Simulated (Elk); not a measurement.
# AlV: responses from an all-electron ground state

What do optics, loss spectra, masses and momentum densities look like from an all-electron calculation? Runs: reference run (Elk).

Computed with Elk 11.2.3 (patched build) (DFT LDA, all-electron APW+lo, scalar-relativistic unless said, unless a step's input says otherwise).

## 1. The structure to begin with

Symmetry: Cmmm, No. 65, orthorhombic system. Conventional cell: a = 3.536 Å, b = 3.912 Å, c = 4.054 Å, α = 90.00°, β = 90.00°, γ = 90.00°. Al (site symmetry mmm) is surrounded by 4 Al at 2.64 Å and 8 V at 2.69 to 2.82 Å. V (site symmetry mmm) has 4 V at 2.64 Å and 8 Al at 2.69 to 2.82 Å as nearest neighbours.

Structure file:

```cif
data_structure
_symmetry_space_group_name_H-M 'Cmmm'
_symmetry_Int_Tables_number 65
_cell_length_a 3.5363
_cell_length_b 3.9122
_cell_length_c 4.0544
_cell_angle_alpha 90.000
_cell_angle_beta 90.000
_cell_angle_gamma 90.000
_cell_volume 56.09
loop_
_atom_site_label
_atom_site_type_symbol
_atom_site_symmetry_multiplicity
_atom_site_Wyckoff_symbol
_atom_site_fract_x
_atom_site_fract_y
_atom_site_fract_z
_atom_site_occupancy
Al1 Al 2 a 0.00000 0.00000 0.00000 1
V1 V 2 c 0.50000 0.00000 0.50000 1
```

Cartesian axes are those of the input's lattice vectors. The structure goes back to a database entry.

## 2. Reference run, ground state, Elk

Input file elk.in:

```
tasks
  0

xctype
  3

rgkmax
  7.5

gmaxvr
  14.0

lmaxapw
  9

lmaxo
  7

lmaxi
  2

nrmtscf
  1.5

lradstp
  4

nempty
  5

epspot
  1e-06

epsengy
  0.0001

maxscl
  150

swidth
  0.002

sppath
  './'

avec
  3.34136053777 -3.69652554342 0.00000000000
  3.34136053777 3.69652554342 0.00000000000
  0.00000000000 0.00000000000 7.66171895230

atoms
  2
  'Al.in'
  1
  0.000000000000 0.000000000000 0.000000000000   0.000 0.000 0.000
  'V.in'
  1
  0.500000000000 0.500000000000 0.500000000000   0.000 0.000 0.000

ngridk
  10 10 8
```

The species files are Elk's own, with muffin-tin radii of Al 2.1, V 2.29 bohr and local orbitals added for Al d.

Run with:

```sh
$ OMP_NUM_THREADS=1 elk
```

The terminal shows:

```text
┌─────────────────────────────────┐
│ Elk code version 11.2.3 started │
└─────────────────────────────────┘

┌──────────────────┐
│ Current task : 0 │
└──────────────────┘

Warning(gndstate): core states of species 1 leak from the muffin-tin :   0.8643299944E-03

┌──────────────────┐
│ Elk code stopped │
└──────────────────┘
```

INFO.OUT:

```text
┌─────────────────────────┐
│ Elk code version 11.2.3 │
└─────────────────────────┘

All units are atomic (Hartree, Bohr, etc.)

┌─────────────────────────────────────────────────┐
│ Ground-state run starting from atomic densities │
└─────────────────────────────────────────────────┘

Lattice vectors :
   3.341360538      -3.696525543       0.000000000
   3.341360538       3.696525543       0.000000000
   0.000000000       0.000000000       7.661718952

Reciprocal lattice vectors :
  0.9402136100     -0.8498771662       0.000000000
  0.9402136100      0.8498771662      -0.000000000
  -0.000000000       0.000000000      0.8200751484

Unit cell volume      :    189.2662875
Brillouin zone volume :    1.310588466

Muffin-tin inner radius fraction :   0.1000000000E-01

Nuclei treated as point charges

Species : 1 (Al)
 parameters loaded from : Al.in
 name : aluminium
 nuclear charge    :   -13.00000000
 electronic charge :    13.00000000
 atomic mass :    49184.33496
 muffin-tin radius :    2.100000000
 number of radial points in muffin-tin :    597
 inner part over the whole radius :   0.9122736223E-02
 number on inner part of muffin-tin    :    417
 approximate nuclear radius :   0.5839653600E-04
 number of mesh points to nuclear radius :    195
 atomic positions (lattice), magnetic fields (Cartesian) :
  1 :   0.00000000  0.00000000  0.00000000    0.00000000  0.00000000  0.00000000

Species : 2 (V)
 parameters loaded from : V.in
 name : vanadium
 nuclear charge    :   -23.00000000
 electronic charge :    23.00000000
 atomic mass :    92860.67382
 muffin-tin radius :    2.290000000
 number of radial points in muffin-tin :    749
 inner part over the whole radius :   0.9245976784E-02
 number on inner part of muffin-tin    :    529
 approximate nuclear radius :   0.6897515165E-04
 number of mesh points to nuclear radius :    260
 atomic positions (lattice), magnetic fields (Cartesian) :
  1 :   0.50000000  0.50000000  0.50000000    0.00000000  0.00000000  0.00000000

Total number of atoms per unit cell :    2
Total muffin-tin volume :    89.09552158
 ratio of muffin-tin to unit cell volume :   0.4707416346

Spin treatment :
 spin-unpolarised

Number of Bravais lattice symmetries :    8
Number of crystal symmetries         :    8
Crystal has inversion symmetry
Real symmetric eigensolver will be used

k-point grid :     10    10     8
k-point offset :    0.000000000       0.000000000       0.000000000
k-point set is reduced with full crystal symmetry group
Total number of k-points :      155

Muffin-tin radius times maximum |G+k| :    7.500000000
 using average radius
Maximum |G+k| for APW functions       :    3.416856492
Maximum (1/2)|G+k|²                   :    5.837454144
Maximum |G| for potential and density :    14.00000000
Constant for pseudocharge density :    8
 order of it for each species :   15  15
 order of it for pair densities of each species (exact exchange by exxq0 0: 16) :   10  12
Radial integration step length :    4

G-vector grid sizes :     24    24    35
Number of G-vectors :     8741

Maximum angular momentum used for
 APW functions            :    9
 outer part of muffin-tin :    7
 inner part of muffin-tin :    2

Total nuclear charge    :   -36.00000000
Total core charge       :    14.00000000
Total valence charge    :    22.00000000
Total excess charge     :    0.000000000
Total electronic charge :    36.00000000

Effective Wigner radius, rₛ :    1.078683539

Number of empty states         :     10
Total number of valence states :     22
Total number of core states    :     14

Third-order local-orbitals added for an l without core states : T
Total number of local-orbitals :     38

Exchange-correlation functional :      3     0     0
 Perdew-Wang/Ceperley-Alder, Phys. Rev. B 45, 13244 (1992)
 gradient requirement :    0
 local density approximation (LDA)

Smearing type :    3
 Fermi-Dirac
Smearing width :   0.2000000000E-02
Effective electronic temperature (K) :    631.5500496

Mixing type :    3
 Broyden mixing, J. Phys. A: Math. Gen. 17, L317 (1984)

Kohn-Sham potential initialised from atomic data

┌──────────────────────────────┐
│ Self-consistent loop started │
└──────────────────────────────┘

┌─────────────────┐
│ Loop number : 1 │
└─────────────────┘

Energies :
 Fermi                       :     0.25894273601594
 sum of occupied eigenvalues :     -681.12015768329
 electron kinetic            :      1197.0250974951
 core electron kinetic       :      1052.3537073652
 Coulomb                     :     -2325.5454337214
 Coulomb potential           :     -1797.7763509859
 nuclear-nuclear             :     -212.48963493711
 electron-nuclear            :     -2434.8188200125
 Hartree                     :      321.76302122818
 Madelung                    :     -1426.6572582285
 xc potential                :     -80.368904192555
 exchange                    :     -58.198047120401
 correlation                 :     -2.8984107432715
 electron entropic           :    -0.38105377434889E-03
 total energy                :     -1189.6171751437

Density of states at Fermi energy :    29.07836920
 (states/Hartree/unit cell)

Estimated indirect band gap :   0.6656916601E-03
 from k-point 85 to k-point 56
Estimated direct band gap   :   0.1193772083E-02
 at k-point 132

Charges :
 core                        :    14.00000000
 valence                     :    22.00000000
 interstitial                :    3.471501661
 muffin-tins (core leakage)
  species : 1 (Al)
   atom 1                    :    11.14805624     (  0.9132780857E-03)
  species : 2 (V)
   atom 1                    :    21.38044210     ( -0.7528409025E-06)
 total in muffin-tins        :    32.52849834
 total calculated charge     :    35.99918915
 total charge                :    36.00000000
 error                       :   0.8108456110E-03

[... loops left out ...]

┌──────────────────┐
│ Loop number : 15 │
└──────────────────┘

Energies :
 Fermi                       :     0.32711216448176
 sum of occupied eigenvalues :     -679.62566363046
 electron kinetic            :      1198.8909005243
 core electron kinetic       :      1052.4644623577
 Coulomb                     :     -2327.0165116004
 Coulomb potential           :     -1797.5475615691
 nuclear-nuclear             :     -212.48963493711
 electron-nuclear            :     -2438.0092315223
 Hartree                     :      323.48235485902
 Madelung                    :     -1428.2427308159
 xc potential                :     -80.969002585669
 exchange                    :     -58.322393917610
 correlation                 :     -2.9022144130431
 electron entropic           :    -0.45416888104132E-03
 total energy                :     -1189.3506735757

Density of states at Fermi energy :    34.28466182
 (states/Hartree/unit cell)

Estimated indirect band gap :   0.1058951714E-02
 from k-point 127 to k-point 110
Estimated direct band gap   :   0.4832012735E-02
 at k-point 114

Charges :
 core                        :    14.00000000
 valence                     :    22.00000000
 interstitial                :    3.389383837
 muffin-tins (core leakage)
  species : 1 (Al)
   atom 1                    :    11.18872813     (  0.8643299944E-03)
  species : 2 (V)
   atom 1                    :    21.42188803     ( -0.7528553887E-06)
 total in muffin-tins        :    32.61061616
 total calculated charge     :    35.99922088
 total charge                :    36.00000000
 error                       :   0.7791192670E-03

┌──────────────────────────────┐
│ Self-consistent loop stopped │
└──────────────────────────────┘

Warning : core states of species 1 leak from the muffin-tin :   0.8643299944E-03

Wrote STATE.OUT
```

It took 25 s on 1 thread of Arm Neoverse V2, shared host; peak memory 0.06 GiB.

No gap on this mesh.

## 3. Reference run, fine mesh, Elk

elk.in: that of step 2 with these lines changed.

```diff
@@ -1,3 +1,4 @@
 tasks
-  0
+  1
+  120
 
@@ -28,3 +29,3 @@
 nempty
-  5
+  9
 
@@ -37,3 +38,3 @@
 maxscl
-  150
+  1
 
@@ -41,2 +42,8 @@
   0.002
+
+lorbcnd
+  .true.
+
+nxlo
+  3
 
@@ -60,2 +67,2 @@
 ngridk
-  10 10 8
+  16 16 12
```

Run with:

```sh
$ OMP_NUM_THREADS=1 elk
```

The terminal shows:

```text
┌─────────────────────────────────┐
│ Elk code version 11.2.3 started │
└─────────────────────────────────┘

┌──────────────────┐
│ Current task : 1 │
└──────────────────┘

Warning(gndstate): core states of species 1 leak from the muffin-tin :   0.8643301215E-03

┌────────────────────┐
│ Current task : 120 │
└────────────────────┘

Info(writepmat):
 momentum matrix elements written to file PMAT.OUT

┌──────────────────┐
│ Elk code stopped │
└──────────────────┘
```

INFO.OUT:

```text
┌─────────────────────────┐
│ Elk code version 11.2.3 │
└─────────────────────────┘

All units are atomic (Hartree, Bohr, etc.)

┌──────────────────────────────────────────┐
│ Ground-state run resuming from STATE.OUT │
└──────────────────────────────────────────┘

Lattice vectors :
   3.341360538      -3.696525543       0.000000000
   3.341360538       3.696525543       0.000000000
   0.000000000       0.000000000       7.661718952

Reciprocal lattice vectors :
  0.9402136100     -0.8498771662       0.000000000
  0.9402136100      0.8498771662      -0.000000000
  -0.000000000       0.000000000      0.8200751484

Unit cell volume      :    189.2662875
Brillouin zone volume :    1.310588466

Muffin-tin inner radius fraction :   0.1000000000E-01

Nuclei treated as point charges

Species : 1 (Al)
 parameters loaded from : Al.in
 name : aluminium
 nuclear charge    :   -13.00000000
 electronic charge :    13.00000000
 atomic mass :    49184.33496
 muffin-tin radius :    2.100000000
 number of radial points in muffin-tin :    597
 inner part over the whole radius :   0.9122736223E-02
 number on inner part of muffin-tin    :    417
 approximate nuclear radius :   0.5839653600E-04
 number of mesh points to nuclear radius :    195
 atomic positions (lattice), magnetic fields (Cartesian) :
  1 :   0.00000000  0.00000000  0.00000000    0.00000000  0.00000000  0.00000000

Species : 2 (V)
 parameters loaded from : V.in
 name : vanadium
 nuclear charge    :   -23.00000000
 electronic charge :    23.00000000
 atomic mass :    92860.67382
 muffin-tin radius :    2.290000000
 number of radial points in muffin-tin :    749
 inner part over the whole radius :   0.9245976784E-02
 number on inner part of muffin-tin    :    529
 approximate nuclear radius :   0.6897515165E-04
 number of mesh points to nuclear radius :    260
 atomic positions (lattice), magnetic fields (Cartesian) :
  1 :   0.50000000  0.50000000  0.50000000    0.00000000  0.00000000  0.00000000

Total number of atoms per unit cell :    2
Total muffin-tin volume :    89.09552158
 ratio of muffin-tin to unit cell volume :   0.4707416346

Spin treatment :
 spin-unpolarised

Number of Bravais lattice symmetries :    8
Number of crystal symmetries         :    8
Crystal has inversion symmetry
Real symmetric eigensolver will be used

k-point grid :     16    16    12
k-point offset :    0.000000000       0.000000000       0.000000000
k-point set is reduced with full crystal symmetry group
Total number of k-points :      511

Muffin-tin radius times maximum |G+k| :    7.500000000
 using average radius
Maximum |G+k| for APW functions       :    3.416856492
Maximum (1/2)|G+k|²                   :    5.837454144
Maximum |G| for potential and density :    14.00000000
Constant for pseudocharge density :    8
 order of it for each species :   15  15
 order of it for pair densities of each species (exact exchange by exxq0 0: 16) :   10  12
Radial integration step length :    4

G-vector grid sizes :     24    24    35
Number of G-vectors :     8741

Maximum angular momentum used for
 APW functions            :    9
 outer part of muffin-tin :    7
 inner part of muffin-tin :    2

Total nuclear charge    :   -36.00000000
Total core charge       :    14.00000000
Total valence charge    :    22.00000000
Total excess charge     :    0.000000000
Total electronic charge :    36.00000000

Effective Wigner radius, rₛ :    1.078683539

Number of empty states         :     18
Total number of valence states :     30
Total number of core states    :     14

Conduction state local-orbitals added automatically
Third-order local-orbitals added for an l without core states : F
Total number of local-orbitals :    207

Exchange-correlation functional :      3     0     0
 Perdew-Wang/Ceperley-Alder, Phys. Rev. B 45, 13244 (1992)
 gradient requirement :    0
 local density approximation (LDA)

Smearing type :    3
 Fermi-Dirac
Smearing width :   0.2000000000E-02
Effective electronic temperature (K) :    631.5500496

Mixing type :    3
 Broyden mixing, J. Phys. A: Math. Gen. 17, L317 (1984)

Potential read in from STATE.OUT

┌──────────────────────────────┐
│ Self-consistent loop started │
└──────────────────────────────┘

┌─────────────────┐
│ Loop number : 1 │
└─────────────────┘

Reached self-consistent loops maximum

Energies :
 Fermi                       :     0.32783756865141
 sum of occupied eigenvalues :     -679.62586465877
 electron kinetic            :      1198.8791982241
 core electron kinetic       :      1052.4646498040
 Coulomb                     :     -2327.0068666869
 Coulomb potential           :     -1797.5717526444
 nuclear-nuclear             :     -212.48963493711
 electron-nuclear            :     -2437.9646586971
 Hartree                     :      323.44742694732
 Madelung                    :     -1428.2209903647
 xc potential                :     -80.933310238427
 exchange                    :     -58.320772860308
 correlation                 :     -2.9021504624259
 electron entropic           :    -0.47152194433972E-03
 total energy                :     -1189.3510633075

Density of states at Fermi energy :    35.47274019
 (states/Hartree/unit cell)

Estimated indirect band gap :   0.2902130359E-03
 from k-point 493 to k-point 459
Estimated direct band gap   :   0.5743192491E-02
 at k-point 199

Charges :
 core                        :    14.00000000
 valence                     :    22.00000000
 interstitial                :    3.391285967
 muffin-tins (core leakage)
  species : 1 (Al)
   atom 1                    :    11.19001217     (  0.8643301215E-03)
  species : 2 (V)
   atom 1                    :    21.41870186     ( -0.7528556836E-06)
 total in muffin-tins        :    32.60871403
 total calculated charge     :    35.99922714
 total charge                :    36.00000000
 error                       :   0.7728603109E-03

┌──────────────────────────────┐
│ Self-consistent loop stopped │
└──────────────────────────────┘

Warning : core states of species 1 leak from the muffin-tin :   0.8643301215E-03
```

Wall time 25 s (1 thread of Arm Neoverse V2, shared host); peak memory 0.16 GiB.

No gap on this mesh.

## 4. Reference run, optics, Elk

elk.in: that of step 3 with these lines changed.

```diff
@@ -1,4 +1,3 @@
 tasks
-  1
-  120
+  121
 
@@ -38,6 +37,6 @@
 maxscl
-  1
+  150
 
 swidth
-  0.002
+  0.004
 
@@ -48,2 +47,5 @@
   3
+
+intraband
+  .true.
 
@@ -68 +70,10 @@
   16 16 12
+
+wplot
+  100 100 0
+  0.007350 0.742336
+
+optcomp
+  1 1
+  2 2
+  3 3
```

Run with:

```sh
$ OMP_NUM_THREADS=1 elk
```

Standard output:

```text
┌─────────────────────────────────┐
│ Elk code version 11.2.3 started │
└─────────────────────────────────┘

┌────────────────────┐
│ Current task : 121 │
└────────────────────┘

Info(dielectric):
 dielectric tensor written to EPSILON_ij.OUT
 optical conductivity written to SIGMA_ij.OUT
 plasma frequency written to PLASMA_ij.OUT
 for components
  i = 1, j = 1
  i = 2, j = 2
  i = 3, j = 3

┌──────────────────┐
│ Elk code stopped │
└──────────────────┘
```

Run time: 6.3 s. Hardware: 1 thread of Arm Neoverse V2, shared host; peak memory 0.04 GiB.

Dielectric function (independent particles; smoothed further over energy, so single values depart from the program's file; independent particles, no excitons); n, R and the loss function are for light polarised along x:

```
E (eV)  Re εxx  Im εxx  Re εyy  Im εyy  Re εzz  Im εzz     n      R   loss
   1.0  -10.39   33.20  -19.26   43.91  -10.92   29.23  3.49  0.673  0.027
   1.8    2.78   19.68   -5.36   20.41    0.09   21.76  3.37  0.512  0.050
   2.6    1.87   19.68   -2.15   16.56   -0.46   17.40  3.29  0.519  0.050
   3.4   -2.69   14.48   -2.70   11.14   -1.80   12.67  2.45  0.525  0.067
   4.2   -0.02    9.47    1.26    8.12   -0.42   10.34  2.17  0.413  0.106
   5.0    2.07   11.92    2.69   11.83   -1.33    9.76  2.66  0.422  0.081
   5.8   -3.78   13.47   -2.80   12.29   -2.13    8.20  2.26  0.537  0.069
   6.6   -5.14    7.86   -4.33    9.66   -2.09    7.74  1.46  0.562  0.089
   7.4   -5.10    6.46   -5.70    6.60   -3.63    6.24  1.25  0.573  0.095
   8.2   -5.25    3.91   -5.42    3.92   -3.75    4.95  0.80  0.649  0.091
   9.0   -3.99    2.22   -3.97    2.30   -3.72    3.21  0.54  0.677  0.106
   9.8   -2.99    1.64   -3.05    1.71   -3.32    2.33  0.46  0.656  0.141
  10.6   -2.33    1.16   -2.39    1.21   -2.61    1.23  0.37  0.659  0.171
  11.4   -1.80    1.01   -1.86    1.02   -1.89    0.91  0.36  0.617  0.237
  12.2   -1.47    0.72   -1.54    0.73   -1.46    0.64  0.29  0.639  0.270
  13.0   -1.07    0.64   -1.09    0.57   -1.03    0.50  0.30  0.581  0.411
  13.8   -0.85    0.51   -0.84    0.50   -0.71    0.42  0.27  0.579  0.519
  14.6   -0.60    0.44   -0.61    0.46   -0.47    0.40  0.27  0.528  0.792
  15.4   -0.44    0.39   -0.45    0.37   -0.29    0.35  0.27  0.488  1.124
  16.2   -0.31    0.32   -0.27    0.33   -0.14    0.33  0.26  0.469  1.619
  17.0   -0.15    0.26   -0.14    0.28   -0.02    0.30  0.28  0.405  2.883
  17.8   -0.03    0.23   -0.02    0.26    0.09    0.28  0.32  0.318  4.211
  18.6    0.09    0.19    0.09    0.22    0.19    0.26  0.39  0.218  4.244
  19.4    0.19    0.17    0.19    0.21    0.28    0.25  0.48  0.139  2.575
```

## 5. Reference run, nesting, Elk

elk.in: that of step 4 with these lines changed.

```diff
@@ -1,3 +1,4 @@
 tasks
-  121
+  105
+  10
 
@@ -48,5 +49,2 @@
 
-intraband
-  .true.
-
 sppath
@@ -72,8 +70,3 @@
 wplot
-  100 100 0
-  0.007350 0.742336
-
-optcomp
-  1 1
-  2 2
-  3 3
+  120 100 1
+  -0.3 0.3
```

Run with:

```sh
$ OMP_NUM_THREADS=1 elk
```

The terminal shows:

```text
┌─────────────────────────────────┐
│ Elk code version 11.2.3 started │
└─────────────────────────────────┘

┌────────────────────┐
│ Current task : 105 │
└────────────────────┘

Info(nesting):
 Nesting function N(q) written to NEST3D.OUT for plotting

 Total integrated nesting per unit volume written to NESTING.OUT

┌───────────────────┐
│ Current task : 10 │
└───────────────────┘

Info(writedos):
 Total density of states written to TDOS.OUT

 Partial density of states written to PDOS_Sss_Aaaaa.OUT
 for all species and atoms

 Spin-quantisation axis :    0.000000000       0.000000000       1.000000000

 Eigenvalues of a random matrix symmetrised with the site
 symmetries in the Yₗₘ basis written to ELMIREP.OUT for all
 species and atoms. Degenerate eigenvalues correspond to
 irreducible representations of each site symmetry group

 Interstitial density of states written to IDOS.OUT

 Fermi energy is at zero in plots

 DOS units are states/Hartree/unit cell

┌──────────────────┐
│ Elk code stopped │
└──────────────────┘
```

It took 12 s on 1 thread of Arm Neoverse V2, shared host; peak memory 0.09 GiB.

Nesting function over its mean along lines of the zone:

```
line                                        values
 Γ–Y  3.00 1.76 1.08 0.83 0.75 0.73 0.82 1.17 1.33
 Γ–Z            3.00 2.48 2.20 2.01 2.01 1.96 1.98
 T–Y            1.33 1.33 1.32 1.26 1.33 1.32 1.33
 Γ–S  3.00 2.28 1.74 1.50 1.34 1.25 1.30 1.47 1.82
 S–R            1.82 1.78 1.80 1.74 1.66 1.58 1.53
 R–Z  1.53 1.22 1.08 1.13 1.21 1.28 1.35 1.60 1.98
 Z–T  1.98 1.30 0.82 0.70 0.67 0.54 0.63 1.11 1.33
```

(Part 1 of 2 ends here.)
